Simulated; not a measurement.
# CuSe2: from the listed structure to its properties, part 2 of 3

The task, for CuSe2: relax cell and atoms, see whether it has a gap, which orbitals make up the states near it and how charge is shared and compare with the cell as listed.

DFT PBEsol, scalar-relativistic, plane waves, PAW. Earlier steps stand in the parts before.

## 3. Relaxing cell and atoms

input.yaml

```yaml
crystal:
  lattice:
    - [5.0252, 0.0, 0.0]
    - [0.0, 6.1941, 0.0]
    - [0.0, 0.0, 3.7447]
  atoms:
    - { symbol: Cu, position: [0.0, 0.0, 0.0] }
    - { symbol: Cu, position: [0.5, 0.5, 0.5] }
    - { symbol: Se, position: [0.8165, 0.6151, 0.0] }
    - { symbol: Se, position: [0.1835, 0.3849, 0.0] }
    - { symbol: Se, position: [0.3165, 0.8849, 0.5] }
    - { symbol: Se, position: [0.6835, 0.1151, 0.5] }
basis:
  ecutwfc: 420
kpoints:
  mp_grid: { grid: [8, 6, 10] }
hamiltonian:
  xc: pbesol
scf:
  occupations: { method: gaussian, width: 0.1 }
output:
  forces: true
  stress: true
  eigenvalues: true
  write_density: true
  write_potential: true
  elf: true
  volumetric_format: npy
relax:
  adjacent_minimum: "off"
  f_tol: 0.005
  max_steps: 80
  cell: { stress_tol: 0.05 }
```

Started as:

```console
$ dft run input.yaml --threads 1 --pin off --max-ram 2560MiB --backend cpu --events-out ev --progress --plain --runs-dir out
```

The program printed:

```text
Warning: RAYON_NUM_THREADS=1 ignored (pool sized by the plan → 1); use --threads N
Engine: dft, aarch64-unknown-linux-gnu
Pseudopotentials: kind: paw
Pseudopotential: Cu, paw, valence charge 19, recommended cutoff 420 eV (normal), Cu.paw
Pseudopotential: Se, paw, valence charge 16, recommended cutoff 420 eV (normal), Se.paw
Functional definition: PBEsol
  exchange = pbesol_x
  correlation = pbesol_c
Crystal: 6 atoms, lattice volume = 116.560 Å³
Basis set: ecut = 420 eV, 2285 PW (Γ), exchange–correlation on 72×90×54 points (8 copies of the dense FFT grid, shifted against one another)
Bands: 62, of which v1, the nominal top of the filled ones, is band 51 counted from 1 (50 counted from 0)
Symmetry: 8 space group operations
Space group: Pnnm (ITA 58), of the structure as read, at distance tolerance 4.9e-5 Å
k-points: 120 of 480
Non-local potential: Cu, projectors of the file, l = 0: 3, l = 1: 2, l = 2: 3, l = 3: 1
Non-local potential: Se, projectors of the file, l = 0: 2, l = 1: 2, l = 2: 3, l = 3: 1
PAW form: soft (Blöchl's): semilocal exchange-correlation on the pseudo side does not see the compensation charge
PAW frozen core: Cu, regenerated for the run's functional, and the local potential with it (the file was generated under x = pbe(κ = 0.804, μ = 0.2195149727645171), c = pbe(β = 0.06672455060314922))
PAW frozen core: Se, regenerated for the run's functional, and the local potential with it (the file was generated under x = pbe(κ = 0.804, μ = 0.2195149727645171), c = pbe(β = 0.06672455060314922))
PAW one-centre angular grid: Cu, 590 points (default); XC on 64 Gauss nodes
PAW one-centre angular grid: Se, 590 points (default); XC on 64 Gauss nodes
Initial density: superposition of atomic densities (neutral atoms: chi_scale 0, normalization atom), corrected by the library's trained network
Initial wavefunctions: pseudopotential atomic-orbital guess
Functional: x = pbesol(κ = 0.804, μ = 0.12345679012345678), c = pbesol(β = 0.046)
SCF iter   1: F=—  HF=-34875.007392 eV  |F-HF|=—  |Δ(HF+E_count)|=         —  Δρ=9.44e-3  dr2=6.03e-2  ethr=1.77e-3  ⟨swp⟩=5.2  Hψ=25630  notcnv=0  defer=111
preconditioner: auto → LDOS  [metal: Δε(μ)=0.009 eV  Ē_g=9.911 eV  σ=0.100 eV  W_gap=0.05  n_scr=38 (ndim 8)  ℏωp=23.3 eV  f_vac=0.034  D(μ)=2.70/eV (n_scr^D=16)  β→1.0]
SCF iter   2: F=—  HF=-34875.011322 eV  |F-HF|=—  |Δ(HF+E_count)|=   3.93e-3  Δρ=8.37e-3  dr2=4.06e-2  ethr=5.91e-5  ⟨swp⟩=2.0  Hψ=15444  notcnv=0  defer=633
SCF iter   3: F=—  HF=-34874.995131 eV  |F-HF|=—  |Δ(HF+E_count)|=   1.62e-2  Δρ=1.23e-3  dr2=1.77e-3  ethr=3.98e-5  ⟨swp⟩=2.0  Hψ=13350  notcnv=0  defer=633
SCF iter   4: F=—  HF=-34874.995064 eV  |F-HF|=—  |Δ(HF+E_count)|=   6.71e-5  Δρ=1.00e-3  dr2=8.81e-4  ethr=1.74e-6  ⟨swp⟩=2.1  Hψ=11987  notcnv=0  defer=633
SCF iter   5: F=—  HF=-34874.994929 eV  |F-HF|=—  |Δ(HF+E_count)|=   1.35e-4  Δρ=3.01e-4  dr2=8.13e-5  ethr=8.64e-7  ⟨swp⟩=2.2  Hψ=9092  notcnv=0  defer=633
SCF iter   6: F=—  HF=-34874.994917 eV  |F-HF|=—  |Δ(HF+E_count)|=   1.15e-5  Δρ=2.28e-5  dr2=2.48e-7  ethr=7.97e-8  ⟨swp⟩=2.1  Hψ=9268  notcnv=0  defer=633
SCF iter   7: F=-34874.994917 eV  HF=-34874.994917 eV  |F-HF|=3.70e-9  |Δ(HF+E_count)|=   1.16e-7  Δρ=5.29e-6  dr2=1.78e-8  ethr=9.80e-11  ⟨swp⟩=12.9  Hψ=56598  notcnv=0
SCF 1 converged in 7 iterations: F = -34874.994917 eV  dr2 = 1.78e-8
  Residual-converged pass: ⟨swp⟩=1.0  Hψ=7924  notcnv=0  max |occ|·‖R‖ = 7.0e-9 eV (tolerance 1.0e-8 eV)  dr2=1.78e-8  dr2_onsite=1.85e-8  max |Δocc| = 5.7e-11
relax step   1: F+E_penalty+E_count = -34874.99491744 eV  Δ(F+E_penalty+E_count) = +0.000e0 eV  max|allowed force component| = 3.409e-1 eV/Å  Δτ_max = 0.0000 Å  P = -1.938 GPa  Ω = 116.560 Å³  (7 SCF iters, dr2 threshold 1.00e-7 eV, accepted)
Crystal: 6 atoms, lattice volume = 113.185 Å³
Basis set: ecut = 420 eV, 2201 PW (Γ), exchange–correlation on 72×90×54 points (8 copies of the dense FFT grid, shifted against one another)
Initial density: handed on by an earlier stage of this run
Initial wavefunctions: those handed on with the density
iter 1 solved again at ethr=1.51e-5 eV; its pass at ethr=3.10e-3 eV (dr2=1.54e-2 eV) is discarded
SCF iter   1: F=—  HF=-34875.043110 eV  |F-HF|=—  |Δ(HF+E_count)|=         —  Δρ=4.89e-3  dr2=1.58e-2  ethr=1.51e-5  ⟨swp⟩=1.4  Hψ=30588  notcnv=0
preconditioner: auto → LDOS  [metal: Δε(μ)=0.007 eV  Ē_g=10.093 eV  σ=0.100 eV  W_gap=0.04  n_scr=38 (ndim 8)  ℏωp=23.7 eV  f_vac=0.019  D(μ)=2.72/eV (n_scr^D=16)  β→1.0]
SCF iter   2: F=—  HF=-34875.041791 eV  |F-HF|=—  |Δ(HF+E_count)|=   1.32e-3  Δρ=2.08e-3  dr2=2.73e-3  ethr=1.51e-5  ⟨swp⟩=2.0  Hψ=13433  notcnv=0
SCF iter   3: F=—  HF=-34875.041171 eV  |F-HF|=—  |Δ(HF+E_count)|=   6.20e-4  Δρ=2.33e-3  dr2=3.99e-3  ethr=2.68e-6  ⟨swp⟩=2.0  Hψ=13625  notcnv=0
SCF iter   4: F=—  HF=-34875.040692 eV  |F-HF|=—  |Δ(HF+E_count)|=   4.78e-4  Δρ=1.45e-3  dr2=1.46e-3  ethr=2.68e-6  ⟨swp⟩=1.0  Hψ=7441  notcnv=0
SCF iter   5: F=—  HF=-34875.040411 eV  |F-HF|=—  |Δ(HF+E_count)|=   2.81e-4  Δρ=3.26e-4  dr2=7.57e-5  ethr=1.43e-6  ⟨swp⟩=2.0  Hψ=8961  notcnv=0
SCF iter   6: F=—  HF=-34875.040398 eV  |F-HF|=—  |Δ(HF+E_count)|=   1.36e-5  Δρ=4.71e-5  dr2=1.50e-6  ethr=7.42e-8  ⟨swp⟩=2.0  Hψ=9230  notcnv=0
SCF iter   7: F=-34875.040398 eV  HF=-34875.040398 eV  |F-HF|=2.88e-9  |Δ(HF+E_count)|=  5.02e-10  Δρ=4.01e-6  dr2=1.08e-8  ethr=5.88e-10  ⟨swp⟩=9.0  Hψ=54540  notcnv=0
SCF 2 converged in 7 iterations: F = -34875.040398 eV  dr2 = 1.08e-8
  Residual-converged pass: ⟨swp⟩=1.0  Hψ=7920  notcnv=0  max |occ|·‖R‖ = 7.1e-9 eV (tolerance 1.0e-8 eV)  dr2=1.08e-8  dr2_onsite=4.78e-9  max |Δocc| = 3.3e-11
relax step   2: F+E_penalty+E_count = -34875.04039780 eV  Δ(F+E_penalty+E_count) = -4.548e-2 eV  max|allowed force component| = 9.962e-2 eV/Å  Δτ_max = 0.0249 Å  P = -0.012 GPa  Ω = 113.185 Å³  energy of the carried Pulay correction = +8.092e-4 eV  (7 SCF iters, dr2 threshold 6.00e-7 eV, accepted)
Crystal: 6 atoms, lattice volume = 112.887 Å³
iter 1 solved again at ethr=7.04e-7 eV; its pass at ethr=3.10e-3 eV (dr2=7.18e-4 eV) is discarded
SCF iter   1: F=—  HF=-34875.042863 eV  |F-HF|=—  |Δ(HF+E_count)|=         —  Δρ=1.05e-3  dr2=7.84e-4  ethr=7.04e-7  ⟨swp⟩=2.0  Hψ=29674  notcnv=0
preconditioner: auto → LDOS  [metal: Δε(μ)=0.014 eV  Ē_g=10.116 eV  σ=0.100 eV  W_gap=0.08  n_scr=38 (ndim 8)  ℏωp=23.7 eV  f_vac=0.020  D(μ)=2.70/eV (n_scr^D=16)  β→1.0]
SCF iter   2: F=—  HF=-34875.042805 eV  |F-HF|=—  |Δ(HF+E_count)|=   5.83e-5  Δρ=4.10e-4  dr2=1.11e-4  ethr=7.04e-7  ⟨swp⟩=2.0  Hψ=13265  notcnv=0
SCF iter   3: F=—  HF=-34875.042777 eV  |F-HF|=—  |Δ(HF+E_count)|=   2.76e-5  Δρ=4.68e-4  dr2=1.63e-4  ethr=1.09e-7  ⟨swp⟩=2.0  Hψ=13578  notcnv=0
SCF iter   4: F=—  HF=-34875.042747 eV  |F-HF|=—  |Δ(HF+E_count)|=   3.01e-5  Δρ=8.36e-5  dr2=7.03e-6  ethr=1.09e-7  ⟨swp⟩=2.0  Hψ=9218  notcnv=0
SCF iter   5: F=—  HF=-34875.042746 eV  |F-HF|=—  |Δ(HF+E_count)|=   1.05e-6  Δρ=3.99e-5  dr2=1.30e-6  ethr=6.90e-9  ⟨swp⟩=2.0  Hψ=10109  notcnv=0
SCF iter   6: F=-34875.042746 eV  HF=-34875.042746 eV  |F-HF|=1.64e-9  |Δ(HF+E_count)|=   3.08e-7  Δρ=3.45e-6  dr2=6.47e-9  ethr=5.88e-10  ⟨swp⟩=9.0  Hψ=60361  notcnv=0
SCF 3 converged in 6 iterations: F = -34875.042746 eV  dr2 = 6.47e-9
  Residual-converged pass: ⟨swp⟩=1.0  Hψ=7920  notcnv=0  max |occ|·‖R‖ = 6.9e-9 eV (tolerance 1.0e-8 eV)  dr2=6.47e-9  dr2_onsite=3.68e-9  max |Δocc| = 2.3e-11
relax step   3: F+E_penalty+E_count = -34875.04274584 eV  Δ(F+E_penalty+E_count) = -2.348e-3 eV  max|allowed force component| = 1.003e-2 eV/Å  Δτ_max = 0.0078 Å  P = -0.038 GPa  Ω = 112.887 Å³  energy of the carried Pulay correction = +8.818e-4 eV  (6 SCF iters, dr2 threshold 6.00e-7 eV, accepted)
Crystal: 6 atoms, lattice volume = 112.830 Å³
iter 1 solved again at ethr=5.96e-9 eV; its pass at ethr=3.10e-3 eV (dr2=6.08e-6 eV) is discarded
SCF iter   1: F=—  HF=-34875.042789 eV  |F-HF|=—  |Δ(HF+E_count)|=         —  Δρ=8.64e-5  dr2=5.76e-6  ethr=5.96e-9  ⟨swp⟩=2.1  Hψ=27471  notcnv=0
preconditioner: auto → LDOS  [metal: Δε(μ)=0.015 eV  Ē_g=10.123 eV  σ=0.100 eV  W_gap=0.08  n_scr=38 (ndim 8)  ℏωp=23.7 eV  f_vac=0.020  D(μ)=2.69/eV (n_scr^D=16)  β→1.0]
SCF iter   2: F=—  HF=-34875.042793 eV  |F-HF|=—  |Δ(HF+E_count)|=   3.59e-6  Δρ=4.23e-5  dr2=2.28e-6  ethr=5.65e-9  ⟨swp⟩=2.0  Hψ=12622  notcnv=0
SCF iter   3: F=—  HF=-34875.042792 eV  |F-HF|=—  |Δ(HF+E_count)|=   8.97e-7  Δρ=1.11e-5  dr2=9.25e-8  ethr=2.24e-9  ⟨swp⟩=3.0  Hψ=12973  notcnv=0
SCF iter   4: F=—  HF=-34875.042792 eV  |F-HF|=—  |Δ(HF+E_count)|=   1.55e-8  Δρ=6.19e-6  dr2=2.39e-8  ethr=1.18e-11  ⟨swp⟩=8.0  Hψ=48237  notcnv=0
SCF iter   5: F=-34875.042792 eV  HF=-34875.042792 eV  |F-HF|=7.13e-10  |Δ(HF+E_count)|=   5.98e-9  Δρ=1.11e-6  dr2=9.03e-10  ethr=1.18e-11  ⟨swp⟩=6.6  Hψ=38961  notcnv=0
SCF 4 converged in 5 iterations: F = -34875.042792 eV  dr2 = 9.03e-10
relax step   4: F+E_penalty+E_count = -34875.04279178 eV  Δ(F+E_penalty+E_count) = -4.594e-5 eV  max|allowed force component| = 2.521e-3 eV/Å  Δτ_max = 0.0010 Å  P = +0.009 GPa  Ω = 112.830 Å³  energy of the carried Pulay correction = +8.958e-4 eV  (5 SCF iters, dr2 threshold 1.20e-8 eV, accepted)
Basis set: ecut = 420 eV, 2201 PW (Γ), exchange–correlation on 72×90×50 points (8 copies of the dense FFT grid, shifted against one another)
Initial wavefunctions: pseudopotential atomic-orbital guess (no wavefunctions were taken with the density)
iter 1 solved again at ethr=1.11e-7 eV; its pass at ethr=3.10e-3 eV (dr2=1.13e-4 eV) is discarded
SCF iter   1: F=—  HF=-34875.041823 eV  |F-HF|=—  |Δ(HF+E_count)|=         —  Δρ=4.56e-5  dr2=2.98e-7  ethr=1.11e-7  ⟨swp⟩=3.0  Hψ=43683  notcnv=0
SCF iter   2: F=—  HF=-34875.041830 eV  |F-HF|=—  |Δ(HF+E_count)|=   6.17e-6  Δρ=1.29e-4  dr2=1.21e-5  ethr=2.92e-10  ⟨swp⟩=3.1  Hψ=15435  notcnv=0
SCF iter   3: F=—  HF=-34875.041827 eV  |F-HF|=—  |Δ(HF+E_count)|=   2.29e-6  Δρ=2.94e-5  dr2=1.04e-6  ethr=2.92e-10  ⟨swp⟩=2.0  Hψ=13594  notcnv=0
SCF iter   4: F=—  HF=-34875.041827 eV  |F-HF|=—  |Δ(HF+E_count)|=   1.65e-8  Δρ=3.47e-5  dr2=8.08e-7  ethr=2.92e-10  ⟨swp⟩=2.2  Hψ=13405  notcnv=0
SCF iter   5: F=—  HF=-34875.041827 eV  |F-HF|=—  |Δ(HF+E_count)|=   1.86e-7  Δρ=1.97e-6  dr2=5.01e-9  ethr=2.92e-10  ⟨swp⟩=2.0  Hψ=13574  notcnv=0
SCF iter   6: F=-34875.041827 eV  HF=-34875.041827 eV  |F-HF|=5.82e-11  |Δ(HF+E_count)|=   1.58e-9  Δρ=4.60e-7  dr2=4.58e-11  ethr=1.00e-12  ⟨swp⟩=5.0  Hψ=42265  notcnv=0
SCF 5 converged in 6 iterations: F = -34875.041827 eV  dr2 = 4.58e-11
relax step   5: F+E_penalty+E_count = -34875.04182707 eV  Δ(F+E_penalty+E_count) = +9.647e-4 eV  max|allowed force component| = 2.424e-3 eV/Å  Δτ_max = 0.0000 Å  P = +0.014 GPa  Ω = 112.830 Å³  stress off target by 3.23e-2 GPa  SCF on the basis re-selected at this cell (its energy is not comparable with the rows above)  (6 SCF iters)
basis re-selected at this cell: Δ(F+E_penalty+E_count) = +9.647e-4 eV, ΔP = +0.005 GPa vs the last step (what re-selecting the basis moved, of the pressure what is left beyond the Pulay correction that the steps carried, after the strain that the cell walked since its last selection, with what the two solves' SCF thresholds leave and, on support functions, any second-order correction that the steps lacked; it is no measure of the basis error at this ecutwfc). The dense FFT grid was sized anew with the basis: this SCF ran on 36×45×25 points, the steps before it on 36×45×27, so part of this shift can come from that change (see relax.cell in the input reference). This SCF's stress stands 3.23e-2 GPa from its target on what of the cell is left free (relax.cell.stress_tol is 5.00e-2 GPa) and its largest allowed force component is 2.42e-3 eV/Å (relax.f_tol is 5.00e-3 eV/Å): within both
SCF converged after 6 iterations
Free energy (F): -34875.041827 eV
Harris-Foulkes:  -34875.041827 eV  (|F-HF|=5.82e-11)
Internal energy: -34875.028369 eV  (E = F + TS)
E sigma→0 (E₀):  -34875.035098 eV
Entropy (-TS):   -0.013458 eV (-2.243 meV/atom)
Fermi energy:    11.298735 eV
--- Per-component energies (eV) ---
  E_band       = -2308.021828
  E_kinetic    = 1071.819248
  E_local      = -18808.580627  (includes V_loc(G=0)·N_el)
  E_nonlocal   = -1574.737161
  E_hartree    = 8834.281739
  E_xc         = -589.818524
  E_vxc        = -621.181904  (∫ρ·V_xc dr)
  E_paw        = -10732.867362  (= ΣΔE_a)
  E_vpaw       = -43.902680  (= ΣTr[D̂ρ^β])
  E_aug_tail   = -0.001925  (compensation charges beyond the density's cutoff)
  E_ewald      = -13079.569963
  E_core_change = 4.446206  (= ΣΔE_core)
  E_smearing   = -0.013458  (= −TS)
  E_closure    = -0.000000  (closes the sum)
  Σ components = -34875.041827   (vs F -34875.041827, Δ=0.00e0)
--- Forces (eV/Å), atoms counted from 1 ---
  atom   1  Cu     0.00000000     0.00000000     0.00000000
  atom   2  Cu     0.00000000     0.00000000     0.00000000
  atom   3  Se     0.00242438     0.00222959     0.00000000
  atom   4  Se    -0.00242438    -0.00222959     0.00000000
  atom   5  Se     0.00242438    -0.00222959     0.00000000
  atom   6  Se    -0.00242438     0.00222959     0.00000000
  max |Σ_I F_I| component: 4.34e-19 eV/Å
--- Stress (GPa, compression-positive) ---
        0.031290       0.000000       0.000000
        0.000000      -0.021595       0.000000
        0.000000       0.000000       0.032297
  P = ⅓ Tr σ = 0.0140 GPa (0.140 kbar)
--- Band table (eV; the first three rows and the last of 120) ---
  k-point 0: bands = ["-101.1126", "-101.1126", "-58.6764", "-58.6764", "-58.6682", "-58.6682", "-58.5949", "-58.5949", "-37.2467", "-37.2461", "-37.1759", "-37.1750", "-37.1636", "-37.1626", "-37.1563", "-37.1551", "-37.1504", "-37.1501", "-37.1308", "-37.1304", "-37.0169", "-37.0165", "-37.0162", "-37.0158", "-37.0148", "-37.0138", "-37.0130", "-37.0127", "-4.6034", "-3.1754", "-1.1006", "-0.7093", "4.5947", "5.8698", "5.8996", "6.5283", "7.1550", "7.5297", "7.5683", "7.7315", "7.9693", "8.2925", "8.3576", "8.4395", "8.4629", "8.4764", "8.5921", "9.5754", "9.7054", "12.1116", "12.1501", "12.4444", "12.9081", "13.9669", "14.8561", "15.2350", "15.9500", "17.3383", "17.5732", "18.6719", "18.9172", "20.1235"]
  k-point 1: bands = ["-101.1126", "-101.1126", "-58.6764", "-58.6764", "-58.6682", "-58.6682", "-58.5949", "-58.5949", "-37.2467", "-37.2461", "-37.1759", "-37.1750", "-37.1635", "-37.1626", "-37.1563", "-37.1552", "-37.1504", "-37.1501", "-37.1308", "-37.1305", "-37.0169", "-37.0164", "-37.0162", "-37.0158", "-37.0148", "-37.0139", "-37.0130", "-37.0126", "-4.5447", "-3.1694", "-1.0654", "-0.6903", "4.6825", "5.8517", "5.9012", "6.4619", "7.1617", "7.2921", "7.5165", "7.7230", "7.9096", "8.2953", "8.3578", "8.3869", "8.4293", "8.4693", "8.7219", "9.5001", "9.6625", "11.7525", "11.9725", "12.0606", "12.9758", "13.9217", "15.2930", "15.3315", "16.1430", "17.3937", "17.9396", "18.8421", "19.0898", "19.1929"]
  k-point 2: bands = ["-101.1127", "-101.1126", "-58.6765", "-58.6765", "-58.6682", "-58.6682", "-58.5949", "-58.5949", "-37.2466", "-37.2461", "-37.1758", "-37.1751", "-37.1634", "-37.1627", "-37.1563", "-37.1553", "-37.1503", "-37.1501", "-37.1308", "-37.1305", "-37.0168", "-37.0163", "-37.0162", "-37.0157", "-37.0148", "-37.0140", "-37.0128", "-37.0125", "-4.3761", "-3.1657", "-0.9680", "-0.6420", "4.9385", "5.6663", "5.8541", "6.3472", "6.8188", "7.1738", "7.5142", "7.6723", "7.8259", "8.0963", "8.3842", "8.4060", "8.4487", "8.4876", "8.8044", "9.1817", "9.8336", "11.0255", "11.2144", "11.7447", "12.8525", "13.7474", "14.9642", "16.4623", "16.6147", "17.6368", "17.9754", "19.0478", "19.1472", "19.8743"]
  k-point 119: bands = ["-101.1126", "-101.1126", "-58.6768", "-58.6768", "-58.6682", "-58.6682", "-58.5949", "-58.5949", "-37.2463", "-37.2463", "-37.1759", "-37.1759", "-37.1630", "-37.1630", "-37.1558", "-37.1558", "-37.1495", "-37.1495", "-37.1308", "-37.1308", "-37.0169", "-37.0169", "-37.0151", "-37.0151", "-37.0141", "-37.0141", "-37.0128", "-37.0128", "-3.2576", "-3.2576", "-1.0833", "-1.0833", "5.0219", "5.0219", "5.0940", "5.0940", "7.4368", "7.4368", "7.4551", "7.4551", "8.2047", "8.2047", "8.3619", "8.3619", "8.5874", "8.5874", "8.7329", "8.7329", "10.7283", "10.7283", "11.2064", "11.2064", "12.2644", "12.2644", "15.9572", "15.9572", "16.6317", "16.6317", "18.1640", "18.1640", "18.8966", "18.8966"]
--- Relaxed structure (4 steps of the walk, 4 accepted, 1 SCFs on fresh bases) ---
  F+E_penalty+E_count = -34875.04182707 eV   max|allowed force component| = 2.424e-3 eV/Å   (the final SCF, on the basis selected at the relaxed cell)
  cell:  # Å, volume = 112.8303 Å³
    - [4.976629301142458, 0.0, 0.0]
    - [0.0, 6.096555142975395, 0.0]
    - [0.0, 0.0, 3.7188268368932955]
  atoms:
    - { symbol: Cu, position: [2.301365751249445e-19, 4.9594067828669146e-20, 0.0] }
    - { symbol: Cu, position: [0.5, 0.5, 0.5] }
    - { symbol: Se, position: [0.8108521395488466, 0.6170692778908657, 0.0] }
    - { symbol: Se, position: [0.18914786045115334, 0.38293072210913437, 0.0] }
    - { symbol: Se, position: [0.3108521395488466, 0.8829307221091343, 0.5] }
    - { symbol: Se, position: [0.6891478604511532, 0.11706927789086569, 0.5] }
```

Run time: 4.8 min. Hardware: 1 thread of Arm Neoverse V2, shared host; peak memory 0.83 GiB.

The steps of the relaxation:

```
step  energy from step 1 (eV/cell)  largest force component (eV/Å)  pressure (GPa)  volume (Å³)
   1                        0.0000                          0.3409           -1.94       116.56
   2                       -0.0455                          0.0996           -0.01       113.19
   3                       -0.0478                          0.0100           -0.04       112.89
   4                       -0.0479                          0.0025            0.01       112.83
   5                       -0.0469                          0.0024            0.01       112.83
```

Step 1 is the start. Step 5 repeats the geometry before it on a plane-wave basis chosen anew for that cell, so its energy need not be comparable with the rows above.

|  | before | after | change |
| --- | --- | --- | --- |
| a (Å) | 5.025 | 4.977 | -1.0 % |
| b (Å) | 6.194 | 6.097 | -1.6 % |
| c (Å) | 3.745 | 3.719 | -0.7 % |
| volume (Å³/atom) | 19.43 | 18.81 | -3.2 % |
| shortest distance (Å) | 2.331 | 2.363 | +1.3 % |
| space group (0.01 Å) | Pnnm | Pnnm | same |

The run keeps the 8 symmetry operations of the start, so it could not have lowered the symmetry.

Density in a lattice plane of the grid's cell (edges 4.98 and 6.10 Å, at 0.000 of the third edge), which holds Cu and Se.

Values in e/Å³, 12 rows by 10 columns:
```
 9.58  2.26  0.23  0.10  0.06  0.04  0.04  0.08  0.24  2.25
 0.40  0.23  0.12  0.08  0.05  0.04  0.06  0.14  0.29  0.38
 0.32  0.12  0.06  0.05  0.04  0.05  0.15  0.50  1.06  0.77
 0.52  0.16  0.07  0.05  0.05  0.09  0.34  2.93 20.20  5.36
 0.65  0.32  0.25  0.18  0.11  0.12  0.42  3.90 29.41  7.26
 0.66  0.99  1.79  0.74  0.25  0.11  0.25  0.74  1.79  0.99
 0.65  7.26 29.41  3.90  0.42  0.12  0.11  0.18  0.25  0.32
 0.52  5.36 20.20  2.93  0.34  0.09  0.05  0.05  0.07  0.16
 0.32  0.77  1.06  0.50  0.15  0.05  0.04  0.05  0.06  0.12
 0.40  0.38  0.29  0.14  0.06  0.04  0.05  0.08  0.12  0.23
 9.58  2.25  0.24  0.08  0.04  0.04  0.06  0.10  0.23  2.26
70.06 10.31  0.35  0.10  0.05  0.04  0.05  0.10  0.35 10.31
```
Columns run along the first of these edges and rows up along the second, over one cell in 10 and 12 even steps from the bottom left corner. Atoms in the plane (fractional): Cu at (0.00, 0.00), Se at (0.81, 0.62), Se at (0.19, 0.38).

ELF in the same plane.

Ten even steps from ' ' (0.02) to '@' (0.93):
```
##++--........              ........::++
::::..........              ..........::
............              ..::----::....
::......                ..--++**####++==
**--..                ..--++##%%%%%%%%##
##==::                ::++######**##%%%%
##++::....          ..--**##**--::--++##
**++==--==----::    ..==##%%**--....==**
##********##**++::....--**%%%%**====**##
##########%%%%##++::..::++##%%%%########
####**====**%%%%**--....::++**##********
****==....--**%%##==..    ::----==--==++
####++--::--**##**--..          ....::++
##%%%%##**######++::                ::==
**##%%%%%%%%##++--..                ..--
::==++####**++--..                ......
......::----::..              ..........
::::..........              ..........::
##++::........              ........--++
@@%%==::......              ......::==%%
```
Columns run along the first of these edges and rows up along the second, over one cell in 20 and 20 even steps from the bottom left corner. Atoms in the plane (fractional): Cu at (0.00, 0.00), Se at (0.81, 0.62), Se at (0.19, 0.38).

Both are smooth fields of the valence electrons: close to the nuclei they are not physical.

The highest ELF values outside the cores: 0.84 on the Se–Cu line, 0.9 Å from Se; 0.83 in the shell around Se, 0.8 Å from Se.

(Continued in part 3 of 3.)
